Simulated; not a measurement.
# CaSe: elastic constants, part 2 of 4

Aim: the elastic tensor from the stress of slightly strained cells, and the moduli that follow. Runs: cell and atoms relaxed (PAW); elastic constants (PAW); in-plane strain -0.02, out-of-plane length and atoms relaxed (PAW); in-plane strain -0.01, out-of-plane length and atoms relaxed (PAW); in-plane strain -0.005, out-of-plane length and atoms relaxed (PAW); in-plane strain +0.005, out-of-plane length and atoms relaxed (PAW); in-plane strain +0.01, out-of-plane length and atoms relaxed (PAW); in-plane strain +0.02, out-of-plane length and atoms relaxed (PAW).

DFT PBEsol. Earlier steps stand in the parts before.

## (3) Elastic constants, PAW

The COD entry's cell or inner coordinates are ideal or old and differ from later refinements, so a difference from it is no clean test against experiment.

Input file input.yaml:

```yaml
crystal:
  lattice:
    - [2.9344505834, 2.9344505834, 0.0]
    - [-2.9344505834, 2.9344505834, 0.0]
    - [0.0, 2.9344505834, 2.9344505834]
  atoms:
    - { symbol: Ca, position: [0.0, 0.0, 0.0] }
    - { symbol: Se, position: [0.5, 0.5, 0.0] }
kpoints:
  mp_grid: { grid: [8, 8, 8] }
scf:
  occupations: { method: fixed }
hamiltonian:
  xc: pbesol
  pseudopotentials: { kind: paw }
elastic:
  mode: relaxed_ion
  stencil: two_point
  amplitude: 0.005
```

Command:

```console
$ dft run input.yaml --threads 1 --pin off --max-ram 3072MiB --backend cpu --events-out ev --progress --plain --runs-dir out
```

Standard output:

```text
Engine: dft
Pseudopotentials: kind: paw
Pseudopotential: Ca, paw, valence charge 10, recommended cutoff 420 eV (normal), Ca.paw
Pseudopotential: Se, paw, valence charge 16, recommended cutoff 420 eV (normal), Se.paw
Functional definition: PBEsol
  exchange = pbesol_x
  correlation = pbesol_c
Crystal: 2 atoms, lattice volume = 50.537 Å³
Basis set: ecut = 420 eV, 965 PW (Γ), exchange–correlation on 60×60×60 points (8 copies of the dense FFT grid, shifted against one another)
Bands: 17, of which v1, the nominal top of the filled ones, is band 13 counted from 1 (12 counted from 0)
Symmetry: 48 space group operations
Space group: Fm-3m (ITA 225), of the structure as read, at distance tolerance 3.7e-5 Å
k-points: 29 of 512
Non-local potential: Ca, projectors of the file, l = 0: 3, l = 1: 2, l = 2: 2
Non-local potential: Se, projectors of the file, l = 0: 2, l = 1: 2, l = 2: 3, l = 3: 1
PAW form: soft (Blöchl's): semilocal exchange-correlation on the pseudo side does not see the compensation charge
PAW frozen core: Ca, regenerated for the run's functional, and the local potential with it (the file was generated under x = pbe(κ = 0.804, μ = 0.2195149727645171), c = pbe(β = 0.06672455060314922))
PAW frozen core: Se, regenerated for the run's functional, and the local potential with it (the file was generated under x = pbe(κ = 0.804, μ = 0.2195149727645171), c = pbe(β = 0.06672455060314922))
PAW one-centre angular grid: Ca, 110 points (default); XC on 64 Gauss nodes
PAW one-centre angular grid: Se, 590 points (default); XC on 64 Gauss nodes
Initial density: superposition of atomic densities (neutral atoms: chi_scale 0, normalization atom), corrected by the library's trained network
Initial wavefunctions: pseudopotential atomic-orbital guess
Functional: x = pbesol(κ = 0.804, μ = 0.12345679012345678), c = pbesol(β = 0.046)
SCF iter   1: F=—  HF=-7222.041857 eV  |F-HF|=—  |Δ(HF+E_count)|=         —  Δρ=2.83e-3  dr2=5.28e-3  ethr=1.77e-3  ⟨swp⟩=4.2  Hψ=2363  notcnv=0  defer=12
preconditioner: auto → none  [insulator: Δε(μ)=1.841 eV  Ē_g=8.960 eV  n_scr=14 (ndim 8)  ℏωp=14.8 eV  f_vac=0.000  ε∞_Penn≈3.7]
SCF iter   2: F=—  HF=-7222.039920 eV  |F-HF|=—  |Δ(HF+E_count)|=   1.94e-3  Δρ=1.01e-3  dr2=3.38e-4  ethr=2.03e-5  ⟨swp⟩=2.7  Hψ=1097  notcnv=0  defer=53
SCF iter   3: F=—  HF=-7222.039950 eV  |F-HF|=—  |Δ(HF+E_count)|=   2.99e-5  Δρ=3.61e-4  dr2=3.59e-5  ethr=1.30e-6  ⟨swp⟩=3.0  Hψ=816  notcnv=0  defer=53
SCF iter   4: F=—  HF=-7222.039962 eV  |F-HF|=—  |Δ(HF+E_count)|=   1.19e-5  Δρ=6.23e-5  dr2=1.34e-6  ethr=1.38e-7  ⟨swp⟩=2.0  Hψ=579  notcnv=0
SCF iter   5: F=—  HF=-7222.039961 eV  |F-HF|=—  |Δ(HF+E_count)|=   1.03e-6  Δρ=1.16e-5  dr2=1.17e-7  ethr=5.14e-9  ⟨swp⟩=2.0  Hψ=870  notcnv=0
SCF iter   6: F=—  HF=-7222.039961 eV  |F-HF|=—  |Δ(HF+E_count)|=   3.51e-8  Δρ=2.95e-6  dr2=2.91e-9  ethr=4.49e-10  ⟨swp⟩=2.3  Hψ=645  notcnv=0
SCF iter   7: F=—  HF=-7222.039961 eV  |F-HF|=—  |Δ(HF+E_count)|=   1.52e-9  Δρ=4.74e-7  dr2=1.87e-10  ethr=1.12e-11  ⟨swp⟩=2.2  Hψ=842  notcnv=0
SCF iter   8: F=—  HF=-7222.039961 eV  |F-HF|=—  |Δ(HF+E_count)|=  6.55e-11  Δρ=1.10e-7  dr2=1.28e-11  ethr=7.19e-13 (applied; sched 1.00e-12)  ⟨swp⟩=2.6  Hψ=866  notcnv=0
SCF iter   9: F=—  HF=-7222.039961 eV  |F-HF|=—  |Δ(HF+E_count)|=  7.28e-12  Δρ=1.44e-8  dr2=1.95e-13  ethr=4.91e-14 (applied; sched 1.00e-12)  ⟨swp⟩=2.0  Hψ=870  notcnv=0
SCF iter  10: F=-7222.039961 eV  HF=-7222.039961 eV  |F-HF|=9.09e-13  |Δ(HF+E_count)|=  9.09e-13  Δρ=4.39e-10  dr2=1.40e-16  ethr=1.00e-12  ⟨swp⟩=5.5  Hψ=2215  notcnv=0
SCF 1 converged in 10 iterations: F = -7222.039961 eV  dr2 = 1.40e-16
Crystal: 2 atoms, lattice volume = 50.284 Å³
Basis set: ecut = 420 eV, 957 PW (Γ), exchange–correlation on 60×60×60 points (8 copies of the dense FFT grid, shifted against one another)
Symmetry: 16 space group operations
k-points: 59 of 512
Initial density: handed on by an earlier stage of this run
Initial wavefunctions: those handed on with the density
iter 1 solved again at ethr=4.32e-7 eV; its pass at ethr=3.10e-3 eV (dr2=1.12e-4 eV) is discarded
SCF iter   1: F=—  HF=-7222.039569 eV  |F-HF|=—  |Δ(HF+E_count)|=         —  Δρ=4.19e-4  dr2=1.57e-4  ethr=4.32e-7  ⟨swp⟩=2.0  Hψ=5354  notcnv=0  defer=70
preconditioner: auto → none  [insulator: Δε(μ)=1.857 eV  Ē_g=8.993 eV  n_scr=14 (ndim 8)  ℏωp=14.8 eV  f_vac=0.000  ε∞_Penn≈3.7]
SCF iter   2: F=—  HF=-7222.039512 eV  |F-HF|=—  |Δ(HF+E_count)|=   5.68e-5  Δρ=1.65e-4  dr2=1.72e-5  ethr=4.32e-7  ⟨swp⟩=2.0  Hψ=1497  notcnv=0  defer=117
SCF iter   3: F=—  HF=-7222.039507 eV  |F-HF|=—  |Δ(HF+E_count)|=   5.44e-6  Δρ=5.96e-5  dr2=2.17e-6  ethr=6.63e-8  ⟨swp⟩=2.8  Hψ=1694  notcnv=0  defer=10
SCF iter   4: F=—  HF=-7222.039505 eV  |F-HF|=—  |Δ(HF+E_count)|=   1.26e-6  Δρ=1.34e-5  dr2=5.87e-8  ethr=8.36e-9  ⟨swp⟩=2.5  Hψ=1570  notcnv=0  defer=4
SCF iter   5: F=—  HF=-7222.039505 eV  |F-HF|=—  |Δ(HF+E_count)|=   9.59e-9  Δρ=3.39e-6  dr2=2.69e-9  ethr=2.26e-10  ⟨swp⟩=2.0  Hψ=1460  notcnv=0  defer=4
SCF iter   6: F=—  HF=-7222.039505 eV  |F-HF|=—  |Δ(HF+E_count)|=   1.13e-9  Δρ=4.39e-7  dr2=2.85e-11  ethr=1.04e-11  ⟨swp⟩=2.3  Hψ=1742  notcnv=0  defer=4
SCF iter   7: F=—  HF=-7222.039505 eV  |F-HF|=—  |Δ(HF+E_count)|=  2.27e-11  Δρ=3.66e-8  dr2=4.86e-13  ethr=1.10e-13 (applied; sched 1.00e-12)  ⟨swp⟩=2.6  Hψ=1473  notcnv=0  defer=4
SCF iter   8: F=-7222.039505 eV  HF=-7222.039505 eV  |F-HF|=0.00e0  |Δ(HF+E_count)|=  9.09e-13  Δρ=3.20e-9  dr2=2.85e-15  ethr=1.00e-12  ⟨swp⟩=4.1  Hψ=3404  notcnv=0
SCF 2 converged in 8 iterations: F = -7222.039505 eV  dr2 = 2.85e-15
Crystal: 2 atoms, lattice volume = 50.790 Å³
iter 1 solved again at ethr=1.44e-9 eV; its pass at ethr=3.10e-3 eV (dr2=3.76e-7 eV) is discarded
SCF iter   1: F=—  HF=-7222.039421 eV  |F-HF|=—  |Δ(HF+E_count)|=         —  Δρ=1.76e-4  dr2=3.81e-7  ethr=1.44e-9  ⟨swp⟩=2.2  Hψ=5008  notcnv=0  defer=66
preconditioner: auto → none  [insulator: Δε(μ)=1.891 eV  Ē_g=8.962 eV  n_scr=14 (ndim 8)  ℏωp=14.7 eV  f_vac=0.000  ε∞_Penn≈3.7]
SCF iter   2: F=—  HF=-7222.039468 eV  |F-HF|=—  |Δ(HF+E_count)|=   4.64e-5  Δρ=8.77e-5  dr2=8.74e-8  ethr=1.44e-9  ⟨swp⟩=1.5  Hψ=1031  notcnv=0  defer=66
SCF iter   3: F=—  HF=-7222.039483 eV  |F-HF|=—  |Δ(HF+E_count)|=   1.54e-5  Δρ=3.22e-6  dr2=6.43e-10  ethr=3.36e-10  ⟨swp⟩=2.1  Hψ=1202  notcnv=0  defer=66
SCF iter   4: F=—  HF=-7222.039483 eV  |F-HF|=—  |Δ(HF+E_count)|=   1.83e-8  Δρ=5.91e-7  dr2=7.77e-11  ethr=2.47e-12  ⟨swp⟩=2.0  Hψ=1770  notcnv=0  defer=66
SCF iter   5: F=—  HF=-7222.039483 eV  |F-HF|=—  |Δ(HF+E_count)|=  4.54e-10  Δρ=1.47e-7  dr2=2.48e-12  ethr=2.99e-13 (applied; sched 1.00e-12)  ⟨swp⟩=2.0  Hψ=1770  notcnv=0  defer=66
SCF iter   6: F=—  HF=-7222.039483 eV  |F-HF|=—  |Δ(HF+E_count)|=  3.00e-11  Δρ=3.24e-8  dr2=1.02e-13  ethr=9.54e-15 (applied; sched 1.00e-12)  ⟨swp⟩=2.0  Hψ=1416  notcnv=0  defer=66
SCF iter   7: F=-7222.039483 eV  HF=-7222.039483 eV  |F-HF|=0.00e0  |Δ(HF+E_count)|=  1.82e-12  Δρ=8.22e-9  dr2=9.36e-15  ethr=1.00e-12  ⟨swp⟩=4.0  Hψ=2907  notcnv=0
SCF 3 converged in 7 iterations: F = -7222.039483 eV  dr2 = 9.36e-15
Symmetry: 8 space group operations
k-points: 95 of 512
iter 1 solved again at ethr=5.89e-8 eV; its pass at ethr=3.10e-3 eV (dr2=1.53e-5 eV) is discarded
SCF iter   1: F=—  HF=-7222.039851 eV  |F-HF|=—  |Δ(HF+E_count)|=         —  Δρ=1.40e-4  dr2=6.46e-6  ethr=5.89e-8  ⟨swp⟩=3.0  Hψ=8920  notcnv=0  defer=141
preconditioner: auto → none  [insulator: Δε(μ)=1.866 eV  Ē_g=8.982 eV  n_scr=14 (ndim 8)  ℏωp=14.8 eV  f_vac=0.000  ε∞_Penn≈3.7]
SCF iter   2: F=—  HF=-7222.039852 eV  |F-HF|=—  |Δ(HF+E_count)|=   8.19e-7  Δρ=6.89e-5  dr2=1.61e-6  ethr=2.48e-8  ⟨swp⟩=1.0  Hψ=1615  notcnv=0  defer=49
SCF iter   3: F=—  HF=-7222.039853 eV  |F-HF|=—  |Δ(HF+E_count)|=   9.09e-7  Δρ=2.87e-6  dr2=1.20e-9  ethr=6.20e-9  ⟨swp⟩=2.3  Hψ=2109  notcnv=0  defer=15
SCF iter   4: F=—  HF=-7222.039853 eV  |F-HF|=—  |Δ(HF+E_count)|=  8.43e-10  Δρ=3.31e-7  dr2=2.68e-11  ethr=4.63e-12  ⟨swp⟩=2.0  Hψ=2817  notcnv=0  defer=15
SCF iter   5: F=—  HF=-7222.039853 eV  |F-HF|=—  |Δ(HF+E_count)|=  1.00e-11  Δρ=8.02e-8  dr2=3.71e-12  ethr=1.03e-13 (applied; sched 1.00e-12)  ⟨swp⟩=2.0  Hψ=2850  notcnv=0  defer=15
SCF iter   6: F=—  HF=-7222.039853 eV  |F-HF|=—  |Δ(HF+E_count)|=  2.73e-12  Δρ=2.98e-8  dr2=5.40e-13  ethr=1.43e-14 (applied; sched 1.00e-12)  ⟨swp⟩=2.0  Hψ=2850  notcnv=0  defer=15
SCF iter   7: F=-7222.039853 eV  HF=-7222.039853 eV  |F-HF|=1.82e-12  |Δ(HF+E_count)|=    0.00e0  Δρ=7.04e-9  dr2=1.71e-14  ethr=1.00e-12  ⟨swp⟩=4.3  Hψ=5517  notcnv=0
SCF 4 converged in 7 iterations: F = -7222.039853 eV  dr2 = 1.71e-14
iter 1 solved again at ethr=2.95e-10 eV; its pass at ethr=3.10e-3 eV (dr2=7.68e-8 eV) is discarded
SCF iter   1: F=—  HF=-7222.039838 eV  |F-HF|=—  |Δ(HF+E_count)|=         —  Δρ=8.54e-5  dr2=7.67e-8  ethr=2.95e-10  ⟨swp⟩=2.2  Hψ=8093  notcnv=0  defer=101
preconditioner: auto → none  [insulator: Δε(μ)=1.865 eV  Ē_g=8.982 eV  n_scr=14 (ndim 8)  ℏωp=14.8 eV  f_vac=0.000  ε∞_Penn≈3.7]
SCF iter   2: F=—  HF=-7222.039849 eV  |F-HF|=—  |Δ(HF+E_count)|=   1.13e-5  Δρ=4.27e-5  dr2=1.92e-8  ethr=2.95e-10  ⟨swp⟩=1.0  Hψ=1615  notcnv=0  defer=101
SCF iter   3: F=—  HF=-7222.039853 eV  |F-HF|=—  |Δ(HF+E_count)|=   3.85e-6  Δρ=1.65e-7  dr2=1.14e-11  ethr=7.37e-11  ⟨swp⟩=1.2  Hψ=1636  notcnv=0  defer=101
SCF iter   4: F=—  HF=-7222.039853 eV  |F-HF|=—  |Δ(HF+E_count)|=  2.18e-11  Δρ=2.61e-8  dr2=1.92e-13  ethr=4.40e-14 (applied; sched 1.00e-12)  ⟨swp⟩=2.0  Hψ=2387  notcnv=0  defer=101
SCF iter   5: F=-7222.039853 eV  HF=-7222.039853 eV  |F-HF|=9.09e-13  |Δ(HF+E_count)|=  2.73e-12  Δρ=8.03e-9  dr2=2.09e-14  ethr=1.00e-12  ⟨swp⟩=4.0  Hψ=5448  notcnv=0
SCF 5 converged in 5 iterations: F = -7222.039853 eV  dr2 = 2.09e-14
SCF converged after 10 iterations
Free energy (F): -7222.039961 eV
Harris-Foulkes:  -7222.039961 eV  (|F-HF|=9.09e-13)
Internal energy: -7222.039961 eV  (E = F + TS)
E sigma→0 (E₀):  -7222.039961 eV
Fermi energy:    7.244773 eV
--- Per-component energies (eV) ---
  E_band       = -506.475015
  E_kinetic    = 398.668619
  E_local      = -3175.891421  (includes V_loc(G=0)·N_el)
  E_nonlocal   = -529.167179
  E_hartree    = 1458.117272
  E_xc         = -240.756016
  E_vxc        = -270.543585  (∫ρ·V_xc dr)
  E_paw        = -2703.987574  (= ΣΔE_a)
  E_vpaw       = 154.224621  (= ΣTr[D̂ρ^β])
  E_aug_tail   = -0.000613  (compensation charges beyond the density's cutoff)
  E_ewald      = -2430.150294
  E_core_change = 1.127245  (= ΣΔE_core)
  E_smearing   = -0.000000  (= −TS)
  E_closure    = 0.000000  (closes the sum)
  Σ components = -7222.039961   (vs F -7222.039961, Δ=0.00e0)
--- Forces (eV/Å), atoms counted from 1 ---
  atom   1  Ca     0.00000000    -0.00000000     0.00000000
  atom   2  Se    -0.00000000    -0.00000000     0.00000000
  max |Σ_I F_I| component: 2.98e-31 eV/Å
--- Stress (GPa, compression-positive) ---
       -0.013651       0.000000       0.000000
        0.000000      -0.013651       0.000000
        0.000000       0.000000      -0.013651
  P = ⅓ Tr σ = -0.0137 GPa (-0.137 kbar)
--- Band table (eV; the first three rows and the last of 29) ---
  k-point 0: bands = ["-38.7148", "-38.7148", "-38.7090", "-38.7090", "-38.7090", "-32.2360", "-13.3159", "-13.3159", "-13.3159", "-4.6634", "7.2448", "7.2448", "7.2448", "10.5572", "10.8913", "10.8913", "10.8913"]
  k-point 1: bands = ["-38.7149", "-38.7148", "-38.7090", "-38.7089", "-38.7089", "-32.2344", "-13.3342", "-13.3214", "-13.3214", "-4.5371", "6.2053", "6.9996", "6.9996", "10.5315", "11.1241", "11.4688", "11.4688"]
  k-point 2: bands = ["-38.7149", "-38.7148", "-38.7090", "-38.7089", "-38.7089", "-32.2306", "-13.3720", "-13.3347", "-13.3347", "-4.2771", "5.0405", "6.6045", "6.6045", "9.8494", "11.7268", "11.8917", "12.6026"]
  k-point 28: bands = ["-38.7150", "-38.7148", "-38.7089", "-38.7089", "-38.7087", "-32.2251", "-13.3821", "-13.3821", "-13.3615", "-3.9534", "5.1782", "5.1782", "5.4977", "11.6150", "11.6150", "12.5162", "13.0636"]
--- Elastic constants: 2 strain directions × 2 members + reference (group order 48) ---
  dense FFT box of the reference and of every strained cell: 30×30×30
  strains applied: 11, 23; error gains: componentwise 1.00 (the most a stress slope's error grows in a printed constant), spectral 1.73 (1 for all six strains in a standard setting)
  C = ∂σ_k/∂η_j (tension-positive GPa; Voigt order 11 22 33 23 13 12):
       118.244     18.906     18.906      0.000      0.000     -0.000
        18.906    118.244     18.906      0.000      0.000     -0.000
        18.906     18.906    118.244      0.000      0.000     -0.000
        -0.000     -0.000     -0.000     27.338      0.000      0.000
        -0.000     -0.000      0.000     -0.000     27.338      0.000
         0.000     -0.000      0.000      0.000      0.000     27.338
  reference stress σ⁰ (GPa):      0.014      0.014      0.014     -0.000     -0.000     -0.000
  C* (energy form; C + prestress term) asymmetry max|C*_kj − C*_jk| = 3.553e-15 GPa — a small one proves nothing (zero by symmetry where the batch's group is 432, −43m or m−3m); a large one is finite-difference/SCF noise where every solve meets its electron count
  moduli (Voigt/Reuss/Hill, GPa): K = 52.02/52.02/52.02   G = 36.27/33.33/34.80   E = 85.37   ν = 0.226
  mechanically stable: yes (min eigenvalue of sym C = 27.34 GPa)
  strain η (Voigt 11):  stress-route row diagonal C_11 = 118.24 GPa, energy-path curvature d²(F+E_count+ΔE)/dδ²/Ω₀ = 118.23 GPa
         δ    σ_11 (GPa)             F (eV)   n_scf  n_hpsi   n_pw
    -5.000e-3      -0.5963       -7222.0395055       8   19216    993   relax 0 steps, max|allowed force component| 7.10e-30 eV/Å
     5.000e-3       0.5862       -7222.0394831       7   16134   1010   relax 0 steps, max|allowed force component| 5.52e-30 eV/Å
  strain η (Voigt 23):  stress-route row diagonal C_44 = 27.34 GPa, energy-path curvature d²(F+E_count+ΔE)/dδ²/Ω₀ = 27.32 GPa
         δ    σ_23 (GPa)             F (eV)   n_scf  n_hpsi   n_pw
    -5.000e-3      -0.1367       -7222.0398528       7   28372    998   relax 0 steps, max|allowed force component| 9.01e-29 eV/Å
     5.000e-3       0.1367       -7222.0398528       5   20861    998   relax 0 steps, max|allowed force component| 5.23e-29 eV/Å
```

Wall time 11 s (1 thread of Intel Xeon Platinum 8488C (Sapphire Rapids), shared host); peak memory 0.43 GiB.

C in GPa (Voigt order xx, yy, zz, yz, xz, xy):

```
118.2  18.9  18.9   0.0   0.0   0.0
 18.9 118.2  18.9   0.0   0.0   0.0
 18.9  18.9 118.2   0.0   0.0   0.0
  0.0   0.0   0.0  27.3   0.0   0.0
  0.0   0.0   0.0   0.0  27.3   0.0
  0.0   0.0   0.0   0.0   0.0  27.3
```

(Continued in part 3 of 4.)
